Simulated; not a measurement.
# SiGeH4 (quintet): one geometry, many settings

Aim: run SiGeH4 (quintet) at one geometry under a spread of methods and options, and see what each costs and gives.

Program: an electronic-structure code, Gaussian basis. Level of theory: the settings change from run to run. These are calculated values, not measurements.

24 further runs of the same task are left out: 8 that didn't finish, 16 set aside as unsound or not needed.

## 1. The system

The geometry is a PBE0/def2-TZVP stationary point (not a proven minimum) of the parent state, kept for this charge and spin. No spin-orbit coupling is included. The filled d shell of Ge may be among the frozen orbitals whatever the setting's name suggests; the logs give the count.

6 atoms, charge 0, spin multiplicity 5.

Atoms are counted from 1 here; the program's logs count them from 0.

Bond lengths: Si1–Ge2 2.366 Å, Si1–H3 1.488 Å, Si1–H4 1.484 Å, Si1–H5 1.488 Å, Ge2–H6 1.547 Å. Angles: Ge2–Si1–H3 111.3°, Ge2–Si1–H4 106.3°, Ge2–Si1–H5 111.3°, H3–Si1–H4 109.5°, H3–Si1–H5 108.9°, H4–Si1–H5 109.5°, Si1–Ge2–H6 123.7°.

## 2. MRCISD+Q(relaxed)(4,5)/STO-3G

The input, in.yaml:

```yaml
crystal:
  periodic: [false, false, false]
  atoms:
    - {symbol: Si, position_ang: [0.000000, -0.042075, 1.656707]}
    - {symbol: Ge, position_ang: [0.000000, 0.034653, -0.708040]}
    - {symbol: H, position_ang: [1.210792, -0.734227, 2.175626]}
    - {symbol: H, position_ang: [0.000000, 1.368169, 2.119977]}
    - {symbol: H, position_ang: [-1.210792, -0.734227, 2.175626]}
    - {symbol: H, position_ang: [0.000000, -1.224668, -1.607285]}
basis:
  gaussian: {orbitals: STO-3G}
magnetization: {spin_polarized: false, initial_magnetization: 4}
correlation: {method: fic_mrcisd_q_relaxed, electrons: outside_noble_gas, active_space: {window: {electrons: 4, orbitals: 5}, states: [{multiplicity: 5, weights: [1, 1]}], root: 0}}
scf: {lower_state_search: full}
```

On the command line:

```
> dft run in.yaml --threads 1 --pin off --events-out ev --progress --plain --max-ram 2393MiB
```

The program printed, cut to the lines that bear on the results:

```text
Functional definition: HF
  name "HF"
  cite "Fock, Z. Phys. 61, 126 (1930) doi:10.1007/BF01340294"
  parent pbe
[...]
448 factors; integrals over basis functions are off by at most 3.5e-8 eV
[...]
mean field -63654.78020925 eV, -2339.2700259301 hartree, gradient 2.6e-6 eV, S^2 6.000000; 5 other end points of the search recorded, 0 dependent functions left out
reference -63654.78020925 eV, -2339.2700259301 hartree; 27, 23 occupied and 4, 8 virtual orbitals, 448 factors
state -63654.53111708 eV, -2339.2608719618 hartree
state -63651.44292156 eV, -2339.1473828698 hartree
contracted CI cycle   1: correlation 0.00000000 eV, 0.0000000000 hartree, residual 8.37e0 eV
contracted CI cycle   2: correlation -2.20768772 eV, -0.0811310271 hartree, residual 1.78e0 eV
contracted CI cycle   3: correlation -2.31731522 eV, -0.0851597637 hartree, residual 4.75e-1 eV
contracted CI cycle   4: correlation -2.32719063 eV, -0.0855226781 hartree, residual 1.84e-1 eV
contracted CI cycle   5: correlation -2.32925557 eV, -0.0855985633 hartree, residual 9.12e-2 eV
contracted CI cycle   6: correlation -2.32965401 eV, -0.0856132057 hartree, residual 4.18e-2 eV
contracted CI cycle   7: correlation -2.32976629 eV, -0.0856173319 hartree, residual 1.94e-2 eV
contracted CI cycle   8: correlation -2.32978155 eV, -0.0856178928 hartree, residual 7.04e-3 eV
contracted CI cycle   9: correlation -2.32978367 eV, -0.0856179708 hartree, residual 2.45e-3 eV
[...]
contracted CI cycle  17: correlation -2.94448922 eV, -0.1082079829 hartree, residual 1.82e-2 eV
contracted CI cycle  18: correlation -2.94450994 eV, -0.1082087445 hartree, residual 1.18e-2 eV
contracted CI cycle  19: correlation -2.94452682 eV, -0.1082093646 hartree, residual 2.59e-2 eV
contracted CI cycle  20: correlation -2.94451559 eV, -0.1082089521 hartree, residual 8.67e-3 eV
contracted CI cycle  21: correlation -2.94451976 eV, -0.1082091052 hartree, residual 6.58e-3 eV
contracted CI cycle  22: correlation -2.94452168 eV, -0.1082091760 hartree, residual 4.76e-3 eV
contracted CI cycle  23: correlation -2.94452077 eV, -0.1082091425 hartree, residual 6.18e-3 eV
contracted CI cycle  24: correlation -2.94452188 eV, -0.1082091833 hartree, residual 1.70e-3 eV
contracted CI cycle  25: correlation -2.94452201 eV, -0.1082091880 hartree, residual 1.21e-3 eV
contracted CI cycle  26: correlation -2.94452190 eV, -0.1082091841 hartree, residual 1.98e-3 eV
contracted CI cycle  27: correlation -2.94452202 eV, -0.1082091883 hartree, residual 6.85e-4 eV
contracted CI cycle  28: correlation -2.94452204 eV, -0.1082091892 hartree, residual 4.30e-4 eV
contracted CI cycle  29: correlation -2.94452207 eV, -0.1082091902 hartree, residual 1.02e-3 eV
contracted CI cycle  30: correlation -2.94452205 eV, -0.1082091894 hartree, residual 3.08e-4 eV
contracted CI cycle  31: correlation -2.94452205 eV, -0.1082091896 hartree, residual 1.88e-4 eV
contracted CI cycle  32: correlation -2.94452205 eV, -0.1082091896 hartree, residual 1.23e-4 eV
state -63651.44292156 eV, -2339.1473828698 hartree; corrected -63655.31434682 eV, -2339.2896551237 hartree
Total energy: -63657.10632480 eV, -2339.3555091001 hartree
```

It took 1.8 s on 1 thread of Arm Neoverse V2, shared host.

From the report: 4 determinants; active occupations (of the averaged states) 1.00, 1.00, 1.00, 0.50, 0.50.

## 3. HF/cc-pVDZ

in.yaml, as its differences from that of step 2:

```diff
@@ -10,5 +10,5 @@
 basis:
-  gaussian: {orbitals: STO-3G}
+  gaussian: {orbitals: cc-pVDZ}
 magnetization: {spin_polarized: false, initial_magnetization: 4}
-correlation: {method: fic_mrcisd_q_relaxed, electrons: outside_noble_gas, active_space: {window: {electrons: 4, orbitals: 5}, states: [{multiplicity: 5, weights: [1, 1]}], root: 0}}
-scf: {lower_state_search: full}
+hamiltonian: {xc: hf}
+output: {orbitals: {seedname: orbitals}}
```

The command is unchanged.

The program printed:

```text
Functional definition: HF
  name "HF"
  cite "Fock, Z. Phys. 61, 126 (1930) doi:10.1007/BF01340294"
  parent pbe
  exchange = exact_x
  correlation = 0
682 factors; integrals over basis functions are off by at most 1.2e-3 eV
mean field evaluation 1: about -64388.7180 eV, gradient 1.1e1 eV
mean field evaluation 2: about -64388.7510 eV, gradient 1.1e1 eV
mean field evaluation 4: about -64390.3011 eV, gradient 1.4e0 eV
mean field evaluation 8: about -64390.3525 eV, gradient 2.9e-1 eV
mean field evaluation 16: about -64389.9450 eV, gradient 2.4e0 eV
mean field evaluation 32: about -64390.2192 eV, gradient 1.4e0 eV
mean field evaluation 64: about -64389.6931 eV, gradient 3.9e0 eV
mean field -64390.35875071 eV, -2366.3020387359 hartree, gradient 7.6e-5 eV, S^2 6.000000; 1 other end points of the search recorded, 0 dependent functions left out
reference -64390.35875071 eV, -2366.3020387359 hartree; 27, 23 occupied and 38, 42 virtual orbitals, 682 factors
Total energy: -64390.35875071 eV, -2366.3020387359 hartree
```

Run time: 2.2 s. Hardware: 1 thread of Arm Neoverse V2, shared host.

## 4. NEVPT2(8,7)/6-31G

in.yaml, as its differences from that of step 3:

```diff
@@ -10,5 +10,7 @@
 basis:
-  gaussian: {orbitals: cc-pVDZ}
+  gaussian: {orbitals: 6-31G, fitting: {mean_field: def2-universal-jkfit}}
 magnetization: {spin_polarized: false, initial_magnetization: 4}
-hamiltonian: {xc: hf}
-output: {orbitals: {seedname: orbitals}}
+hamiltonian: {pseudopotentials: {relativity: scalar}}
+correlation: {method: sc_nevpt2, electrons: outside_noble_gas, active_space: {window: {electrons: 8, orbitals: 7}}}
+accuracy: high
+output: {forces: true}
```

The command is unchanged.

The program printed, cut to the lines that bear on the results:

```text
Functional definition: HF
  name "HF"
  cite "Fock, Z. Phys. 61, 126 (1930) doi:10.1007/BF01340294"
  parent pbe
[...]
466 factors; integrals over basis functions are off by at most 8.3e-2 eV
[...]
mean field -64867.58546909 eV, -2383.8397971603 hartree, gradient 2.8e-8 eV, S^2 6.000000; 2 other end points of the search recorded, 0 dependent functions left out
reference -64867.58546909 eV, -2383.8397971603 hartree; 27, 23 occupied and 23, 27 virtual orbitals, 466 factors
state -64868.03388418 eV, -2383.8562761112 hartree
state -64868.03388418 eV, -2383.8562761112 hartree; corrected -64869.98304977 eV, -2383.9279066252 hartree
state -64868.01510529 eV, -2383.8555859997 hartree
state -64868.01510529 eV, -2383.8555859997 hartree; corrected -64869.97945957 eV, -2383.9277746879 hartree
state -64868.03388418 eV, -2383.8562761112 hartree; corrected -64869.98304977 eV, -2383.9279066252 hartree
[...]
WARN: the results are in doubt because the forces break the atoms' symmetry
Total energy: -64869.98304977 eV, -2383.9279066252 hartree
Relativity: scalar
Atom 0 at     0.000000    -0.042075     1.656707 Å, force    -0.242636     0.922776     4.983743 eV/Å
Atom 1 at     0.000000     0.034653    -0.708040 Å, force     0.000418     0.993655    -2.053429 eV/Å
Atom 2 at     1.210792    -0.734227     2.175626 Å, force     0.511218    -0.322470    -0.130123 eV/Å
Atom 3 at     0.000000     1.368169     2.119977 Å, force     0.003976     0.813909     0.720138 eV/Å
Atom 4 at    -1.210792    -0.734227     2.175626 Å, force    -0.275651    -0.189852    -0.224577 eV/Å
Atom 5 at     0.000000    -1.224668    -1.607285 Å, force     0.002675    -2.218018    -3.295752 eV/Å
Dipole moment:     0.011328    -0.017996    -0.030911 e Å
In doubt: the forces break the atoms' symmetry
```

Wall time 6.5 s (1 thread of Arm Neoverse V2, shared host).

From the report: 147 determinants; active occupations 2.00, 1.97, 1.00, 1.00, 1.00, 1.00, 0.02. Mind the lines of doubt at the end of the log.

## 5. MP2 on UHF/cc-pVDZ

The input, in.yaml:

```yaml
crystal:
  periodic: [false, false, false]
  atoms:
    - {symbol: Si, position_ang: [0.000000, -0.042075, 1.656707]}
    - {symbol: Ge, position_ang: [0.000000, 0.034653, -0.708040]}
    - {symbol: H, position_ang: [1.210792, -0.734227, 2.175626]}
    - {symbol: H, position_ang: [0.000000, 1.368169, 2.119977]}
    - {symbol: H, position_ang: [-1.210792, -0.734227, 2.175626]}
    - {symbol: H, position_ang: [0.000000, -1.224668, -1.607285]}
basis:
  gaussian: {orbitals: cc-pVDZ}
magnetization: {spin_polarized: true, initial_magnetization: 4}
correlation: {method: mp2, electrons: outside_noble_gas}
scf: {lower_state_search: full}
```

Same command.

The program printed, cut to the lines that bear on the results:

```text
Functional definition: HF
  name "HF"
  cite "Fock, Z. Phys. 61, 126 (1930) doi:10.1007/BF01340294"
  parent pbe
[...]
682 factors; integrals over basis functions are off by at most 1.2e-3 eV
[...]
mean field -64390.50268112 eV, -2366.3073280808 hartree, gradient 1.4e-6 eV, S^2 6.012439; 10 other end points of the search recorded, 0 dependent functions left out
19 core orbitals not correlated: weight in the atoms' cores, before any rotation towards them, 0.999 or more for the frozen orbitals, at most 0.000 for the correlated occupied ones
reference -64390.50268112 eV, -2366.3073280808 hartree; 8, 4 occupied and 38, 42 virtual orbitals, 682 factors
second order -4.33150536 eV of doubles, -0.00000000 eV of singles
Total energy: -64394.83418648 eV, -2366.4665079667 hartree
```

Run time: 6 s. Hardware: 1 thread of Arm Neoverse V2, shared host.

From the report: ⟨S²⟩ of the determinant 6.012 (pure quintet: 6.00).

## 6. BCCD(T) on ROHF/cc-pVDZ

in.yaml, as its differences from that of step 5:

```diff
@@ -11,4 +11,4 @@
   gaussian: {orbitals: cc-pVDZ}
-magnetization: {spin_polarized: true, initial_magnetization: 4}
-correlation: {method: mp2, electrons: outside_noble_gas}
-scf: {lower_state_search: full}
+magnetization: {spin_polarized: false, initial_magnetization: 4}
+correlation: {method: bccd_t, electrons: outside_noble_gas}
+scf: {omitted_lower_state_checks: [cluster_reference]}
```

The command is unchanged.

The program printed, cut to the lines that bear on the results:

```text
Functional definition: HF
  name "HF"
  cite "Fock, Z. Phys. 61, 126 (1930) doi:10.1007/BF01340294"
  parent pbe
[...]
682 factors; integrals over basis functions are off by at most 1.2e-3 eV
[...]
mean field -64390.35875071 eV, -2366.3020387359 hartree, gradient 2.2e-6 eV, S^2 6.000000; 2 other end points of the search recorded, 0 dependent functions left out
19 core orbitals not correlated: weight in the atoms' cores, before any rotation towards them, 0.999 or more for the frozen orbitals, at most 0.000 for the correlated occupied ones
reference -64390.35875071 eV, -2366.3020387359 hartree; 8, 4 occupied and 38, 42 virtual orbitals, 682 factors
second order -4.41090248 eV of doubles, -0.08035639 eV of singles
cycle   1  -5.30466973 eV  change   -8.1e-1 eV  update   7.5e-2
[...]
cycle  15  -5.60114015 eV  change   -1.4e-5 eV  update   9.6e-6
perturbative correction -0.16414734 eV, -0.0060323034 hartree
Total energy: -64396.12403820 eV, -2366.5139091432 hartree
Checks for a lower state left out: cluster_reference
```

Run time: 3 s. Hardware: 1 thread of Arm Neoverse V2, shared host.

From the report: correlation -5.7653 eV; largest double amplitude 0.05.

## 7. BCCD on UHF/cc-pVDZ

in.yaml, as its differences from that of step 6:

```diff
@@ -11,4 +11,5 @@
   gaussian: {orbitals: cc-pVDZ}
-magnetization: {spin_polarized: false, initial_magnetization: 4}
-correlation: {method: bccd_t, electrons: outside_noble_gas}
+magnetization: {spin_polarized: true, initial_magnetization: 4}
+correlation: {method: bccd, electrons: outside_noble_gas}
 scf: {omitted_lower_state_checks: [cluster_reference]}
+output: {forces: true}
```

The command is unchanged.

The program printed, cut to the lines that bear on the results:

```text
Functional definition: HF
  name "HF"
  cite "Fock, Z. Phys. 61, 126 (1930) doi:10.1007/BF01340294"
  parent pbe
[...]
682 factors; integrals over basis functions are off by at most 1.2e-3 eV
[...]
mean field -64390.50268112 eV, -2366.3073280808 hartree, gradient 1.4e-6 eV, S^2 6.012439; 2 other end points of the search recorded, 0 dependent functions left out
19 core orbitals not correlated: weight in the atoms' cores, before any rotation towards them, 0.999 or more for the frozen orbitals, at most 0.000 for the correlated occupied ones
reference -64390.50268112 eV, -2366.3073280808 hartree; 8, 4 occupied and 38, 42 virtual orbitals, 682 factors
second order -4.33150536 eV of doubles, -0.00000000 eV of singles
cycle   1  -5.15620993 eV  change   -8.2e-1 eV  update   7.8e-2
[...]
cycle  19  -5.47394656 eV  change   -5.2e-7 eV  update   5.4e-7
[...]
Total energy: -64395.97662768 eV, -2366.5084919065 hartree
Atom 0 at     0.000000    -0.042075     1.656707 Å, force    -0.000000     1.021451     3.283459 eV/Å
Atom 1 at     0.000000     0.034653    -0.708040 Å, force    -0.000000     1.624340     0.072803 eV/Å
Atom 2 at     1.210792    -0.734227     2.175626 Å, force     0.122858    -0.104893    -0.363783 eV/Å
Atom 3 at     0.000000     1.368169     2.119977 Å, force    -0.000000     0.545406     0.931841 eV/Å
Atom 4 at    -1.210792    -0.734227     2.175626 Å, force    -0.122858    -0.104893    -0.363783 eV/Å
Atom 5 at     0.000000    -1.224668    -1.607285 Å, force    -0.000000    -2.981412    -3.560538 eV/Å
Dipole moment:     0.000000    -0.041805    -0.029271 e Å
Checks for a lower state left out: cluster_reference
```

It took 9 s on 1 thread of Arm Neoverse V2, shared host; peak memory 0.27 GiB.

From the report: ⟨S²⟩ of the determinant 6.012 (pure quintet: 6.00); correlation -5.4739 eV; largest double amplitude 0.05.

## 8. The runs in one table

Where basis and cores are those of an earlier UCCSDT(Q)/cc-pVDZ run (-64396.1872 eV), and the state is the same kind, the miss against it is given. † marks a result that the program doubts.

| level | correlated | functions | energy (eV) | from UCCSDT(Q) (meV) | time |
| --- | --- | --- | --- | --- | --- |
| MRCISD+Q(relaxed)(4,5)/STO-3G (lowest root of an average) | outside noble gas | 31 | -63657.1063 |  | 1.8 s |
| HF/cc-pVDZ |  | 65 | -64390.3588 | 5828.4 | 2.2 s |
| NEVPT2(8,7)/6-31G (relativity set) † | outside noble gas | 50 | -64869.9830 |  | 6.5 s |
| MP2 on UHF/cc-pVDZ | outside noble gas | 65 | -64394.8342 | 1353.0 | 6 s |
| BCCD(T) on ROHF/cc-pVDZ | outside noble gas | 65 | -64396.1240 | 63.2 | 3 s |
| BCCD on UHF/cc-pVDZ | outside noble gas | 65 | -64395.9766 | 210.6 | 9 s |

## 9. Results

| quantity | value |
| --- | --- |
| runs | 6 |
| quickest | MRCISD+Q(relaxed)(4,5)/STO-3G (lowest root of an average), 1.8 s |
| slowest | BCCD on UHF/cc-pVDZ, 9 s |

**Reading.** Total energies in different bases, with other cores or another treatment of relativity can't be set against each other. BCCD on UHF/cc-pVDZ took 5 times as long as MRCISD+Q(relaxed)(4,5)/STO-3G (lowest root of an average); the jobs differ in more than the method. Among the correlated runs with a miss given, it spans +63 to +1353 meV. Hartree-Fock, CASSCF and CASCI lack dynamic correlation by design.
